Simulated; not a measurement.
# Ga: guest atoms put in, part 2 of 4

Aim: for Ga, test it as a host for H.

DFT PBE, scalar-relativistic, plane waves, PAW. Earlier steps stand in the parts before.

**6. The relaxation**

Input file input.yaml:

```yaml
crystal:
  lattice:
    - [-3.3376193409, 3.3376193409, 3.3376193409]
    - [3.3376193409, -3.3376193409, 3.3376193409]
    - [3.3376193409, 3.3376193409, -3.3376193409]
  atoms:
    - { symbol: Ga, position: [0.25, 0.625, 0.375] }
    - { symbol: Ga, position: [0.375, 0.25, 0.625] }
    - { symbol: Ga, position: [0.75, 0.875, 0.125] }
    - { symbol: Ga, position: [0.125, 0.75, 0.875] }
    - { symbol: Ga, position: [0.625, 0.375, 0.25] }
    - { symbol: Ga, position: [0.875, 0.125, 0.75] }
    - { symbol: H, position: [0.625, 0.75, 0.375] }
    - { symbol: H, position: [0.25, 0.125, 0.875] }
    - { symbol: H, position: [0.875, 0.25, 0.125] }
    - { symbol: H, position: [0.75, 0.375, 0.625] }
    - { symbol: H, position: [0.375, 0.625, 0.75] }
    - { symbol: H, position: [0.125, 0.875, 0.25] }
basis:
  ecutwfc: 420
kpoints:
  mp_grid: { grid: [6, 6, 6] }
hamiltonian:
  xc: pbe
scf:
  occupations: { method: gaussian, width: 0.1 }
output:
  forces: true
  stress: true
  eigenvalues: true
relax:
  adjacent_minimum: "off"
  f_tol: 0.025
  max_steps: 70
  cell: { stress_tol: 0.12 }
```

Run with:

```console
$ dft run input.yaml --threads 2 --pin off --max-ram 5120MiB --backend cpu --events-out ev --progress --plain --runs-dir out
```

What it wrote:

```text
Warning: RAYON_NUM_THREADS=2 ignored (pool sized by the plan → 2); use --threads N
Engine: dft, x86_64-unknown-linux-gnu
Pseudopotentials: kind: paw
Pseudopotential: Ga, paw, valence charge 13, recommended cutoff 420 eV (normal), Ga.paw
Pseudopotential: H, paw, valence charge 1, recommended cutoff 420 eV (normal), H.paw
Functional definition: PBE
  parameter kappa = 0.804
  parameter beta = 0.06672455060314922
  exchange = pbe_x(kappa = kappa, mu = beta*pi^2/3)
  correlation = pbe_c(beta = beta)
Crystal: 12 atoms, lattice volume = 148.720 Å³
Basis set: ecut = 420 eV, 2899 PW (Γ), exchange–correlation on 80×80×80 points (8 copies of the dense FFT grid, shifted against one another)
Bands: 54, of which v1, the nominal top of the filled ones, is band 42 counted from 1 (41 counted from 0)
Symmetry: 24 space group operations
Space group: I-43d (ITA 220), of the structure as read, at distance tolerance 5.3e-5 Å
k-points: 16 of 216 (time reversal used)
Non-local potential: Ga, projectors of the file, l = 0: 2, l = 1: 2, l = 2: 3, l = 3: 1
Non-local potential: H, projectors of the file, l = 0: 2, l = 1: 1
PAW form: soft (Blöchl's): semilocal exchange-correlation on the pseudo side does not see the compensation charge
PAW one-centre angular grid: Ga, 590 points (default); XC on 64 Gauss nodes
PAW one-centre angular grid: H, 110 points (default); XC on 64 Gauss nodes
Initial density: superposition of atomic densities (neutral atoms: chi_scale 0, normalization atom), corrected by the library's trained network
Initial wavefunctions: pseudopotential atomic-orbital guess
Functional: x = pbe(κ = 0.804, μ = 0.2195149727645171), c = pbe(β = 0.06672455060314922)
SCF iter   1: F=—  HF=-22788.287264 eV  |F-HF|=—  |Δ(HF+E_count)|=         —  Δρ=2.07e-3  dr2=3.16e-3  ethr=1.77e-3  ⟨swp⟩=5.4  Hψ=3077  notcnv=0  defer=10
preconditioner: auto → Kerker (q_TF=auto, 2.481 Å⁻¹)  [metal: Δε(μ)=0.060 eV  Ē_g=15.483 eV  σ=0.100 eV  W_gap=0.33  n_scr=42 (ndim 8)  ℏωp=27.9 eV  f_vac=0.000  D(μ)=2.51/eV (n_scr^D=12)]
SCF iter   2: F=—  HF=-22788.286208 eV  |F-HF|=—  |Δ(HF+E_count)|=   1.06e-3  Δρ=9.70e-4  dr2=1.09e-3  ethr=3.76e-6  ⟨swp⟩=2.1  Hψ=1681  notcnv=0  defer=15
SCF iter   3: F=—  HF=-22788.287118 eV  |F-HF|=—  |Δ(HF+E_count)|=   9.11e-4  Δρ=5.82e-4  dr2=2.54e-4  ethr=1.30e-6  ⟨swp⟩=2.0  Hψ=1465  notcnv=0  defer=15
SCF iter   4: F=—  HF=-22788.287124 eV  |F-HF|=—  |Δ(HF+E_count)|=   5.99e-6  Δρ=1.85e-4  dr2=3.68e-5  ethr=3.02e-7  ⟨swp⟩=2.0  Hψ=1465  notcnv=0  defer=15
SCF iter   5: F=—  HF=-22788.287154 eV  |F-HF|=—  |Δ(HF+E_count)|=   2.99e-5  Δρ=5.52e-5  dr2=3.74e-6  ethr=4.38e-8  ⟨swp⟩=2.0  Hψ=1466  notcnv=0  defer=15
SCF iter   6: F=—  HF=-22788.287157 eV  |F-HF|=—  |Δ(HF+E_count)|=   2.41e-6  Δρ=1.09e-5  dr2=1.64e-7  ethr=4.45e-9  ⟨swp⟩=2.0  Hψ=1466  notcnv=0  defer=15
SCF iter   7: F=-22788.287157 eV  HF=-22788.287157 eV  |F-HF|=2.35e-8  |Δ(HF+E_count)|=   9.29e-8  Δρ=4.29e-6  dr2=1.94e-8  ethr=1.19e-10  ⟨swp⟩=7.4  Hψ=2857  notcnv=0
SCF 1 converged in 7 iterations: F = -22788.287157 eV  dr2 = 1.94e-8
relax step   1: F+E_penalty+E_count = -22788.28715665 eV  Δ(F+E_penalty+E_count) = +0.000e0 eV  max|allowed force component| = 8.000e-17 eV/Å  Δτ_max = 0.0000 Å  P = -0.315 GPa  Ω = 148.720 Å³  (7 SCF iters, dr2 threshold 1.00e-7 eV, accepted)
Crystal: 12 atoms, lattice volume = 147.301 Å³
Initial density: handed on by an earlier stage of this run
Initial wavefunctions: those handed on with the density
iter 1 solved again at ethr=2.69e-7 eV; its pass at ethr=3.10e-3 eV (dr2=2.26e-4 eV) is discarded
SCF iter   1: F=—  HF=-22788.289351 eV  |F-HF|=—  |Δ(HF+E_count)|=         —  Δρ=4.37e-4  dr2=2.94e-4  ethr=2.69e-7  ⟨swp⟩=2.0  Hψ=3596  notcnv=0
preconditioner: auto → Kerker (q_TF=auto, 2.484 Å⁻¹)  [metal: Δε(μ)=0.075 eV  Ē_g=15.516 eV  σ=0.100 eV  W_gap=0.40  n_scr=42 (ndim 8)  ℏωp=28.0 eV  f_vac=0.000  D(μ)=2.46/eV (n_scr^D=12)]
SCF iter   2: F=—  HF=-22788.289277 eV  |F-HF|=—  |Δ(HF+E_count)|=   7.37e-5  Δρ=2.48e-4  dr2=8.39e-5  ethr=2.69e-7  ⟨swp⟩=2.7  Hψ=1568  notcnv=0
SCF iter   3: F=—  HF=-22788.289254 eV  |F-HF|=—  |Δ(HF+E_count)|=   2.25e-5  Δρ=8.89e-5  dr2=1.28e-5  ethr=9.99e-8  ⟨swp⟩=2.0  Hψ=1515  notcnv=0
SCF iter   4: F=—  HF=-22788.289248 eV  |F-HF|=—  |Δ(HF+E_count)|=   6.19e-6  Δρ=3.37e-5  dr2=1.03e-6  ethr=1.52e-8  ⟨swp⟩=2.0  Hψ=1537  notcnv=0
SCF iter   5: F=-22788.289249 eV  HF=-22788.289249 eV  |F-HF|=4.62e-9  |Δ(HF+E_count)|=   5.34e-7  Δρ=5.22e-6  dr2=2.63e-8  ethr=2.95e-10  ⟨swp⟩=5.8  Hψ=3589  notcnv=0
SCF 2 converged in 5 iterations: F = -22788.289249 eV  dr2 = 2.63e-8
relax step   2: F+E_penalty+E_count = -22788.28924869 eV  Δ(F+E_penalty+E_count) = -2.092e-3 eV  max|allowed force component| = 8.579e-17 eV/Å  Δτ_max = 0.0000 Å  P = +0.063 GPa  Ω = 147.301 Å³  energy of the carried Pulay correction = +9.602e-4 eV  (5 SCF iters, dr2 threshold 2.47e-7 eV, accepted)
Initial wavefunctions: pseudopotential atomic-orbital guess (no wavefunctions were taken with the density)
iter 1 solved again at ethr=1.92e-7 eV; its pass at ethr=3.10e-3 eV (dr2=1.62e-4 eV) is discarded
SCF iter   1: F=—  HF=-22788.288385 eV  |F-HF|=—  |Δ(HF+E_count)|=         —  Δρ=1.65e-5  dr2=7.43e-8  ethr=1.92e-7  ⟨swp⟩=2.1  Hψ=4854  notcnv=0
eigensolver tolerance schedule: the retry pair's looser diagonalisation over-reported the residual by 2174.53 of it (diagonalisation noise at 0.16 of the residual, at the tolerance the schedule requests for it); recorded, not acted on — ethr = c·dr2/N_el stays at c = 1.0e-1
preconditioner: auto → Kerker (q_TF=auto, 2.484 Å⁻¹)  [metal: Δε(μ)=0.073 eV  Ē_g=15.526 eV  σ=0.100 eV  W_gap=0.39  n_scr=42 (ndim 8)  ℏωp=28.0 eV  f_vac=0.000  D(μ)=2.47/eV (n_scr^D=12)]
SCF iter   2: F=—  HF=-22788.288385 eV  |F-HF|=—  |Δ(HF+E_count)|=   2.80e-7  Δρ=1.25e-5  dr2=7.62e-8  ethr=8.84e-11  ⟨swp⟩=2.0  Hψ=1539  notcnv=0
SCF iter   3: F=—  HF=-22788.288385 eV  |F-HF|=—  |Δ(HF+E_count)|=   8.95e-8  Δρ=4.58e-6  dr2=1.09e-8  ethr=8.84e-11  ⟨swp⟩=2.1  Hψ=1509  notcnv=0
SCF iter   4: F=-22788.288385 eV  HF=-22788.288385 eV  |F-HF|=2.76e-10  |Δ(HF+E_count)|=   1.06e-8  Δρ=7.20e-7  dr2=6.35e-10  ethr=1.00e-12  ⟨swp⟩=2.6  Hψ=3202  notcnv=0
SCF 3 converged in 4 iterations: F = -22788.288385 eV  dr2 = 6.35e-10
relax step   3: F+E_penalty+E_count = -22788.28838525 eV  Δ(F+E_penalty+E_count) = +8.634e-4 eV  max|allowed force component| = 9.990e-17 eV/Å  Δτ_max = 0.0000 Å  P = +0.063 GPa  Ω = 147.301 Å³  stress off target by 6.25e-2 GPa  SCF on the basis re-selected at this cell (its energy is not comparable with the rows above)  (4 SCF iters)
basis re-selected at this cell: Δ(F+E_penalty+E_count) = +8.634e-4 eV, ΔP = -0.001 GPa vs the last step (what re-selecting the basis moved, of the pressure what is left beyond the Pulay correction that the steps carried, after the strain that the cell walked since its last selection, with what the two solves' SCF thresholds leave and, on support functions, any second-order correction that the steps lacked; it is no measure of the basis error at this ecutwfc). This SCF's stress stands 6.25e-2 GPa from its target on what of the cell is left free (relax.cell.stress_tol is 1.20e-1 GPa) and its largest allowed force component is 9.99e-17 eV/Å (relax.f_tol is 2.50e-2 eV/Å): within both
SCF converged after 4 iterations
Free energy (F): -22788.288385 eV
Harris-Foulkes:  -22788.288385 eV  (|F-HF|=2.76e-10)
Internal energy: -22788.276055 eV  (E = F + TS)
E sigma→0 (E₀):  -22788.282220 eV
Entropy (-TS):   -0.012330 eV (-1.028 meV/atom)
Fermi energy:    7.548618 eV
--- Per-component energies (eV) ---
  E_band       = -376.373856
  E_kinetic    = 762.939460
  E_local      = -11630.137273  (includes V_loc(G=0)·N_el)
  E_nonlocal   = 2542.025303
  E_hartree    = 5400.535738
  E_xc         = -467.390219
  E_vxc        = -414.833379  (∫ρ·V_xc dr)
  E_paw        = -11915.929634  (= ΣΔE_a)
  E_vpaw       = -2437.434607  (= ΣTr[D̂ρ^β])
  E_aug_tail   = -0.007155  (compensation charges beyond the density's cutoff)
  E_ewald      = -7480.312275
  E_smearing   = -0.012330  (= −TS)
  E_closure    = -0.000000  (closes the sum)
  Σ components = -22788.288385   (vs F -22788.288385, Δ=0.00e0)
--- Forces (eV/Å), atoms counted from 1 ---
  atom   1  Ga    -0.00000000     0.00000000    -0.00000000
  atom   2  Ga    -0.00000000    -0.00000000     0.00000000
  atom   3  Ga    -0.00000000     0.00000000    -0.00000000
  atom   4  Ga    -0.00000000    -0.00000000     0.00000000
  atom   5  Ga    -0.00000000    -0.00000000    -0.00000000
  atom   6  Ga    -0.00000000    -0.00000000    -0.00000000
  atom   7  H     -0.00000000    -0.00000000     0.00000000
  atom   8  H     -0.00000000    -0.00000000    -0.00000000
  atom   9  H     -0.00000000    -0.00000000     0.00000000
  atom  10  H     -0.00000000    -0.00000000    -0.00000000
  atom  11  H     -0.00000000     0.00000000     0.00000000
  atom  12  H     -0.00000000    -0.00000000    -0.00000000
  max |Σ_I F_I| component: 5.91e-16 eV/Å
--- Stress (GPa, compression-positive) ---
        0.062521      -0.000000       0.000000
        0.000000       0.062521      -0.000000
        0.000000      -0.000000       0.062521
  P = ⅓ Tr σ = 0.0625 GPa (0.625 kbar)
--- Band table (eV; the first three rows and the last of 16) ---
  k-point 0: bands = ["-7.4635", "-7.4635", "-7.4098", "-7.3901", "-7.3901", "-7.3901", "-7.3846", "-7.3846", "-7.3846", "-7.3758", "-7.3758", "-7.3758", "-7.3582", "-7.3582", "-7.3370", "-7.3370", "-7.3370", "-7.2976", "-7.2976", "-7.2976", "-7.2921", "-7.2921", "-7.2900", "-7.2900", "-7.2900", "-7.2802", "-7.2782", "-7.2463", "-7.2463", "-7.2463", "-3.7830", "1.3925", "1.3925", "1.6213", "1.6213", "1.6213", "2.9187", "2.9187", "2.9187", "5.3348", "5.3348", "5.3348", "5.9048", "8.6265", "8.6265", "10.6910", "10.6910", "10.6910", "11.8646", "13.3909", "15.4289", "15.4289", "15.4289", "15.6589"]
  k-point 1: bands = ["-7.4696", "-7.4687", "-7.4185", "-7.4165", "-7.4040", "-7.4024", "-7.3878", "-7.3818", "-7.3783", "-7.3710", "-7.3622", "-7.3578", "-7.3570", "-7.3536", "-7.3453", "-7.3280", "-7.3251", "-7.3079", "-7.3075", "-7.3019", "-7.2982", "-7.2931", "-7.2917", "-7.2883", "-7.2811", "-7.2706", "-7.2632", "-7.2443", "-7.2402", "-7.2385", "-3.6014", "0.5155", "0.9432", "1.1491", "1.5066", "1.8466", "3.0285", "3.2138", "3.6548", "5.6609", "5.8867", "6.2308", "6.4453", "7.5997", "8.2103", "10.6362", "10.8116", "11.2548", "12.0154", "13.5064", "13.6815", "14.2580", "14.4313", "14.6453"]
  k-point 2: bands = ["-7.4788", "-7.4704", "-7.4501", "-7.4390", "-7.4130", "-7.4028", "-7.3913", "-7.3871", "-7.3795", "-7.3705", "-7.3677", "-7.3620", "-7.3493", "-7.3399", "-7.3391", "-7.3259", "-7.3231", "-7.3129", "-7.3070", "-7.2962", "-7.2902", "-7.2902", "-7.2884", "-7.2877", "-7.2662", "-7.2565", "-7.2461", "-7.2458", "-7.2346", "-7.2321", "-3.0561", "-0.9217", "0.5608", "0.6524", "1.4399", "1.6554", "3.5908", "3.6034", "4.8705", "5.8037", "6.8618", "6.8691", "7.4720", "7.6041", "8.9773", "9.6334", "10.3770", "11.0030", "11.6560", "11.6615", "12.7962", "13.1592", "13.4636", "14.1624"]
  k-point 15: bands = ["-7.4675", "-7.4675", "-7.4675", "-7.4675", "-7.4675", "-7.4675", "-7.3908", "-7.3908", "-7.3701", "-7.3701", "-7.3701", "-7.3701", "-7.3701", "-7.3701", "-7.2894", "-7.2894", "-7.2894", "-7.2894", "-7.2894", "-7.2894", "-7.2865", "-7.2865", "-7.2865", "-7.2865", "-7.2384", "-7.2384", "-7.2384", "-7.2384", "-7.2384", "-7.2384", "-0.5788", "-0.5788", "-0.5788", "-0.5788", "-0.5788", "-0.5788", "6.0264", "6.0264", "6.0264", "6.0264", "6.0264", "6.0264", "8.1123", "8.1123", "12.3652", "12.3652", "12.3652", "12.3652", "12.3652", "12.3652", "12.4938", "12.4938", "12.4938", "12.4938"]
--- Relaxed structure (2 steps of the walk, 2 accepted, 1 SCFs on fresh bases) ---
  F+E_penalty+E_count = -22788.28838525 eV   max|allowed force component| = 9.990e-17 eV/Å   (the final SCF, on the basis selected at the relaxed cell)
  cell:  # Å, volume = 147.3015 Å³
    - [-3.3269710143257507, 3.3269710143257507, 3.3269710143257507]
    - [3.3269710143257507, -3.3269710143257507, 3.3269710143257507]
    - [3.3269710143257507, 3.3269710143257507, -3.3269710143257507]
  atoms:
    - { symbol: Ga, position: [0.25, 0.6249999999999999, 0.375] }
    - { symbol: Ga, position: [0.37499999999999994, 0.24999999999999997, 0.6249999999999999] }
    - { symbol: Ga, position: [0.7500000000000001, 0.8750000000000001, 0.125] }
    - { symbol: Ga, position: [0.12500000000000006, 0.7500000000000001, 0.8750000000000002] }
    - { symbol: Ga, position: [0.625, 0.3750000000000001, 0.25] }
    - { symbol: Ga, position: [0.8750000000000002, 0.12499999999999993, 0.7500000000000001] }
    - { symbol: H, position: [0.625, 0.75, 0.375] }
    - { symbol: H, position: [0.24999999999999994, 0.12500000000000006, 0.8750000000000001] }
    - { symbol: H, position: [0.8750000000000001, 0.24999999999999994, 0.12500000000000006] }
    - { symbol: H, position: [0.75, 0.375, 0.625] }
    - { symbol: H, position: [0.37500000000000006, 0.625, 0.75] }
    - { symbol: H, position: [0.125, 0.8750000000000002, 0.25000000000000006] }
```

Wall time 10 s (2 threads of INTEL XEON PLATINUM 8581C at 2.10GHz (Emerald Rapids), shared host); peak memory 0.51 GiB.

Step by step:

```csv
step,energy from step 1 (eV/cell),largest force component (eV/Å),pressure (GPa),volume (Å³)
1,0.0000,0.0000,-0.31,148.72
2,-0.0021,0.0000,0.06,147.30
3,-0.0012,0.0000,0.06,147.30
```

Step 1 is the start. Step 3 repeats the geometry before on a plane-wave basis chosen anew for that cell, so the energy can jump there without any move; the table keeps such jumps.

| input's cell | before | after | change |
| --- | --- | --- | --- |
| a (Å) | 5.781 | 5.762 | -0.3 % |
| b (Å) | 5.781 | 5.762 | -0.3 % |
| c (Å) | 5.781 | 5.762 | -0.3 % |
| volume (Å³/atom) | 12.39 | 12.28 | -1.0 % |

**7. Case: 1 H put on empty site 3 in one host cell**

The empty site lies 1.77 Å from the nearest host atom; the cell of 1 host cell is widened for the start only if the site is tight.

The cell holds 6 Ga, 1 H: a = 5.286 Å, b = 5.286 Å, c = 5.286 Å, α = 109.47°, β = 109.47°, γ = 109.47°.

(Part 2 of 4 ends here.)
